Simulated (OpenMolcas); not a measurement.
# Pm³⁺ among point charges: CASSCF levels and susceptibility

Aim: the splitting of the states of Pm³⁺ in the field of 2 point charges, its lowest levels with spin-orbit coupling and its magnetic susceptibility.

Method: state-averaged CASSCF, spin-orbit coupling by RASSI with atomic mean-field integrals. Code: OpenMolcas 26.06.

### 1 What is computed

| Quantity | Value |
| --- | --- |
| Species | Pm³⁺ (promethium, Z = 61, 58 electrons) |
| Basis | ANO-RCC-VDZP [7s6p4d2f1g], 68 functions |
| Scalar Hamiltonian | DKH2, point nucleus |
| Inactive shells | 1s 2s 2p 3s 3p 3d 4s 4p 4d 5s 5p |
| Active space | 4 electrons in 7 orbitals (4f) |
| Some configurations of this space | 4f⁴ |
| Orbitals | optimised for the highest spin of each parity, averaged over all roots |

Outer shells as boxes (Hund's rule):

4f4
```
4f [↑ ][↑ ][↑ ][↑ ][  ][  ][  ]
```

The ion sits among 2 point charges of -0.5 e arranged as a linear pair (D∞h), 2.57 Å from the ion.

The work runs as a chain of OpenMolcas steps in one folder; each step below is one input file. Labels, J, g values, rates, χT and fits are worked out afterwards by a script from the matrices that RASSI stores. The input lists half of the charges; inversion (Group=XYZ) makes the rest.

### 2 GATEWAY and SEWARD: basis and integrals

a.inp reads:

```
&GATEWAY
Coord
1

Pm 0.0 0.0 0.0
Basis=ANO-RCC-VDZP
Group=XYZ
NoMove
AngMom=0.0 0.0 0.0
AMFI
XField
1 Angstrom 0
0.000000 0.000000 2.570000 -0.500000
&SEWARD
```

On the command line:

```
$ OMP_NUM_THREADS=1 MOLCAS_MEM=2252 MOLCAS_PROJECT=a pymolcas a.inp > a.log
```

Standard output:

```text
Basis set label: PM.ANO-RCC...7S6P4D2F1G.

      Electronic valence basis set:
      ------------------
      Associated Effective Charge  61.000000 au
      Associated Actual Charge     61.000000 au
      Nuclear Model: Point charge

      Shell  nPrim  nBasis  Cartesian Spherical Contaminant
         s      25       7        X
         p      22       6        X
         d      15       4                 X
         f      11       2                 X
         g       4       1                 X
                  Relativistic Douglas-Kroll-Hess integrals:
                    - DKH order of Hamiltonian: 2
                    - DKH order of Properties : 0
                  Atomic mean-field integrals
```

### 3 Reference wave functions, quintets of even parity, 35 roots

a.inp reads:

```
&RASSCF
FileOrb=start.orb
Symmetry=1
Spin=5
nActEl=4 0 0
Inactive=15 12
Ras2=0 7
CIRoot=35 35 1
SDav=35
CIMx=300
Iter=120 100
PrWF=0.3
OrbListing=Nothing
MaxOrb=0
>>> COPY $Project.JobIph JOB001
```

start.orb holds the contracted functions of the basis, ordered by shell, or the orbitals of the step before.

Standard output, cut to the lines that bear on the results:

```text
[...]
      Number of active orbitals                  7
[...]
      Spin quantum number                      2.0
[...]
      Active orbitals                            0   7
[...]
      Number of CSFs                            35
      Number of root(s) required                35
[...]
      Convergence after  8 iterations
[...]
      Natural orbitals and occupation numbers for root  1
      sym 2:   0.725782   0.331368   0.836956   0.211789   0.836956   0.331368   0.725782
      Natural orbitals and occupation numbers for root  2
      sym 2:   0.964775   0.414557   0.420353   0.585443   0.614872   0.224500   0.775500
      Natural orbitals and occupation numbers for root  3
      sym 2:   0.420353   0.964775   0.414557   0.224500   0.775500   0.585443   0.614872
::    RASSCF root number  1 Total energy: -10011.51590449
::    RASSCF root number  2 Total energy: -10011.51587191
::    RASSCF root number  3 Total energy: -10011.51587191
[...]
::    RASSCF root number 27 Total energy: -10011.40656590
::    RASSCF root number 28 Total energy: -10011.40656590
::    RASSCF root number 29 Total energy: -10011.40650220
::    RASSCF root number 30 Total energy: -10011.40650220
```

### 4 Reference wave functions, triplets of even parity, 162 roots

a.inp reads:

```
&RASSCF
FileOrb=start.orb
Symmetry=1
Spin=3
nActEl=4 0 0
Inactive=15 12
Ras2=0 7
CIRoot=162 162 1
SDav=210
CIMx=300
Iter=120 100
PrWF=0.3
OrbListing=Nothing
MaxOrb=0
CIOnly
>>> COPY $Project.JobIph JOB002
```

On the command line:

```
$ OMP_NUM_THREADS=1 MOLCAS_MEM=2252 MOLCAS_PROJECT=a pymolcas a.inp > a.log
```

Standard output, cut to the lines that bear on the results:

```text
[...]
      Number of active orbitals                  7
[...]
      Spin quantum number                      1.0
[...]
      Active orbitals                            0   7
[...]
      Number of CSFs                           210
      Number of root(s) required               162
[...]
      Natural orbitals and occupation numbers for root  1
      sym 2:   0.581729   0.603630   0.526207   0.576868   0.526207   0.581729   0.603630
      Natural orbitals and occupation numbers for root  2
      sym 2:   0.581729   0.603630   0.526207   0.576868   0.526207   0.581729   0.603630
      Natural orbitals and occupation numbers for root  3
      sym 2:   0.598909   0.598586   0.553097   0.498817   0.598586   0.553097   0.598909
::    RASSCF root number  1 Total energy: -10011.43318155
::    RASSCF root number  2 Total energy: -10011.43318155
::    RASSCF root number  3 Total energy: -10011.43304625
[...]
::    RASSCF root number 27 Total energy: -10011.40177584
::    RASSCF root number 28 Total energy: -10011.40169363
::    RASSCF root number 29 Total energy: -10011.40169363
::    RASSCF root number 30 Total energy: -10011.40146646
```

CIOnly: the orbitals of an earlier block are kept, and only the CI is solved.

### 5 Reference wave functions, singlets of even parity, 162 roots

a.inp reads:

```
&RASSCF
FileOrb=start.orb
Symmetry=1
Spin=1
nActEl=4 0 0
Inactive=15 12
Ras2=0 7
CIRoot=162 162 1
SDav=196
CIMx=300
Iter=120 100
PrWF=0.3
OrbListing=Nothing
MaxOrb=0
CIOnly
>>> COPY $Project.JobIph JOB003
```

On the command line:

```
$ OMP_NUM_THREADS=1 MOLCAS_MEM=2252 MOLCAS_PROJECT=a pymolcas a.inp > a.log
```

Standard output, cut to the lines that bear on the results:

```text
[...]
      Number of active orbitals                  7
[...]
      Spin quantum number                      0.0
[...]
      Active orbitals                            0   7
[...]
      Number of CSFs                           196
      Number of root(s) required               162
[...]
      Natural orbitals and occupation numbers for root  1
      sym 2:   0.779795   0.509164   0.137507   0.642288   0.642288   0.509164   0.779795
      Natural orbitals and occupation numbers for root  2
      sym 2:   0.779795   0.509164   0.137507   0.642288   0.642288   0.509164   0.779795
      Natural orbitals and occupation numbers for root  3
      sym 2:   0.181610   0.181610   0.691483   0.893069   0.680372   0.691483   0.680372
::    RASSCF root number  1 Total energy: -10011.38377601
::    RASSCF root number  2 Total energy: -10011.38377601
::    RASSCF root number  3 Total energy: -10011.38321599
[...]
::    RASSCF root number 27 Total energy: -10011.35621780
::    RASSCF root number 28 Total energy: -10011.35567861
::    RASSCF root number 29 Total energy: -10011.35567861
::    RASSCF root number 30 Total energy: -10011.35452454
```

CIOnly: the orbitals of an earlier block are kept, and only the CI is solved.

### 6 State interaction with spin-orbit coupling

a.inp reads:

```
&RASSI
NrOfJobIphs=3 33 106 31
1 2 3 4 5 6 7 8 9 10 11 12 13 14 15 16 17 18 19 20 21 22 23 24 25 26 27
28 29 30 31 32 33
1 2 3 4 5 6 7 8 9 10 11 12 13 14 15 16 17 18 19 20 21 22 23 24 25 26 27
28 29 30 31 32 33 34 35 36 37 38 39 40 41 42 43 44 45 46 47 48 49 50 51
52 53 54 55 56 57 58 59 60 61 62 63 64 65 66 67 68 69 70 71 72 73 74 75
76 77 78 79 80 81 82 83 84 85 86 87 88 89 90 91 92 93 94 95 96 97 98 99
100 101 102 103 104 105 106
1 2 3 4 5 6 7 8 9 10 11 12 13 14 15 16 17 18 19 20 21 22 23 24 25 26 27
28 29 30 31
IphNames
JOB001
JOB002
JOB003
EJob
SpinOrbit
DIPRint=1.0
SOCoupling=1000.0
Subsets=2
Property=9
'ANGMOM' 1 'ANGMOM' 2 'ANGMOM' 3 'MLTPL  1' 1 'MLTPL  1' 2 'MLTPL  1' 3
'AMFI' 1 'AMFI' 2 'AMFI' 3
SOProperty=3
'ANGMOM' 1 'ANGMOM' 2 'ANGMOM' 3
```

On the command line:

```
$ OMP_NUM_THREADS=1 MOLCAS_MEM=2252 MOLCAS_PROJECT=a pymolcas a.inp > a.log
```

Standard output, cut to the lines that bear on the results:

```text
SPIN-FREE ENERGIES:
  (Shifted by EMIN (a.u.) =     -10011.5159044913)
 SF State       Relative EMIN(au)   Rel lowest level(eV)    D:o, cm**(-1)      L_eff
     1             0.0000000000        0.0000000000              0.0000         6.0
     2             0.0000325841        0.0008866578              7.1514         6.0
     3             0.0000325841        0.0008866578              7.1514         6.0
     4             0.0001216305        0.0033097351             26.6948         6.0
     5             0.0001216305        0.0033097351             26.6948         6.0
     6             0.0002495020        0.0067892962             54.7594         6.0
     7             0.0002495020        0.0067892962             54.7594         6.0
     8             0.0004160568        0.0113214831             91.3139         6.0
     9             0.0004160568        0.0113214831             91.3139         6.0
    10             0.0006829985        0.0185853356            149.9008         6.0
[...]
Eigenvalues of complex Hamiltonian:
   -----------------------------------
  (Shifted by EMIN (a.u.) =     -10011.5159044913)
 SO State       Relative EMIN(au)   Rel lowest level(eV)    D:o, cm**(-1)     J-value
     1            -0.0198468911        0.0000000000              0.0000         4.0
     2            -0.0197928993        0.0014691909             11.8498         3.9
     3            -0.0197928993        0.0014691906             11.8498         3.9
     4            -0.0196415009        0.0055889506             45.0779         3.5
     5            -0.0196415009        0.0055889507             45.0779         3.5
     6            -0.0193797971        0.0127102746            102.5153         2.9
     7            -0.0193797971        0.0127102745            102.5153         2.9
     8            -0.0188359194        0.0275099406            221.8826         1.6
     9            -0.0188359194        0.0275099406            221.8826         1.6
    10            -0.0125962614        0.1972996858           1591.3293         5.0
    11            -0.0125712250        0.1979809611           1596.8241         4.9
[...]
```

These steps took 71 s in all on 1 thread of Intel Xeon Platinum 8375C at 2.90GHz (Ice Lake), shared host.

States without spin-orbit coupling:

```tsv
state	degeneracy	E (cm-1)	free-ion L (%)
5Sigma	1	0	I (100)
5Pi	2	7	I (100)
5Delta	2	27	I (100)
5Phi	2	55	I (100)
5Gamma	2	91	I (100)
5H	2	150	I (100)
5I	2	270	I (100)
5Phi	2	15113	F (100)
5Delta	2	15244	F (100)
5Sigma	1	15278	S (100)
5Pi	2	15373	F (100)
5Sigma	1	15433	F (100)
3K	2	18156	K (100)
3I	2	18185	K (100)
3H	2	18207	K (100)
3Gamma	2	18224	K (100)
3Phi	2	18236	K (100)
3Delta	2	18244	K (100)
3Pi	2	18248	K (100)
3Sigma	1	18250	K (100)
3Sigma	1	23132	H (100)
3Pi	2	23141	H (100)
3Delta	2	23170	H (100)
3Phi	2	23227	H (100)
```

With spin-orbit coupling:

```tsv
E (cm-1)	Degeneracy	2S+1	J	abs mJ (%)	g
0.0	1	5	4.00	0 (100)	
11.8	2	5	4.00	1 (100)	0.00 0.00 1.26
45.1	2	5	4.00	2 (100)	0.00 0.00 2.49
102.5	2	5	4.00	3 (100)	0.00 0.00 3.72
221.9	2	5	4.00	4 (100)	0.00 0.00 4.95
1591	1	5	5.00	0 (100)	
1597	2	5	5.00	1 (100)	0.00 0.00 1.80
1615	2	5	5.00	2 (100)	0.00 0.00 3.60
1650	2	5	5.00	3 (100)	0.00 0.00 5.41
1709	2	5	5.00	4 (100)	0.00 0.00 7.21
1785	2	5	5.00	5 (100)	0.00 0.00 9.13
3348	1	5	6.00	0 (100)	
3352	2	5	6.00	1 (100)	0.00 0.00 2.13
3364	2	5	6.00	2 (100)	0.00 0.00 4.26
3388	2	5	6.00	3 (100)	0.00 0.00 6.40
3425	2	5	6.00	4 (100)	0.00 0.00 8.54
3477	2	5	6.00	5 (100)	0.00 0.00 10.69
3542	2	5	6.00	6 (100)	0.00 0.00 12.94
5222	1	5	7.00	0 (100)	
5225	2	5	7.00	1 (100)	0.00 0.00 2.34
5235	2	5	7.00	2 (100)	0.00 0.00 4.68
5252	2	5	7.00	3 (100)	0.00 0.00 7.02
5278	2	5	7.00	4 (100)	0.00 0.00 9.37
5315	2	5	7.00	5 (100)	0.00 0.00 11.72
```

The table of states holds 24 of 94 computed; the rest, higher up, is left out. Principal g values are given for doublets only; a zero marks a field direction without first-order Zeeman splitting.

Powder χT (cm³ K/mol): 0.21 at 2 K, 0.49 at 5 K, 0.69 at 10 K, 0.80 at 20 K, 0.88 at 50 K, 0.92 at 100 K, 0.94 at 150 K, 0.96 at 200 K, 0.98 at 250 K, 1.00 at 300 K.

Stevens parameters of the J = 4 multiplet, 222 cm⁻¹ wide (cm⁻¹): B20 = 4.595e+00, B40 = 9.396e-03, B60 = 1.189e-04.

Orbitals of the lowest block (energies include the constant potential of the surroundings):

```tsv
shell	space	energy (hartree)	mean occupation	⟨r²⟩ (bohr²)
1s	inactive	-1667.7613	2.000	0.000698
2s	inactive	-276.3073	2.000	0.0115
2p	inactive	-247.0932	6.000	0.00920
3s	inactive	-62.8272	2.000	0.0769
3p	inactive	-53.3992	6.000	0.0769
3d	inactive	-40.2549	10.000	0.0653
4s	inactive	-14.0544	2.000	0.396
4p	inactive	-10.8422	6.000	0.445
4d	inactive	-6.1320	10.000	0.547
4f	RAS2		4.000	1.01
5s	inactive	-2.7243	2.000	2.34
5p	inactive	-1.8206	6.000	2.99
```

### 7 Results

| quantity | value |
| --- | --- |
| method | CASSCF |
| spin-free ground state | 5Sigma, 1-fold in its orbital part |
| first state of the same spin within the active space | 5Pi at 7.15 cm⁻¹ |
| lowest level | 1-fold |
| next level | 11.8 cm⁻¹ |
| χT at 300 K | 1.00 cm³ K/mol |
| effective moment at 300 K | 2.83 μB |

What this shows: The spin-free ground state (5Sigma) comes to 100 % from free-ion I terms and keeps the highest spin of the shell. The triplets, singlets rest on orbitals optimised for another spin in at least one step, which raises them against the optimised states. Not all states of the active space went into the spin-orbit step. High states of lower spin are left out of the spin-orbit mixing, and CASSCF puts spin-flip levels too high. This is an electrostatic model: the charges have no orbitals.
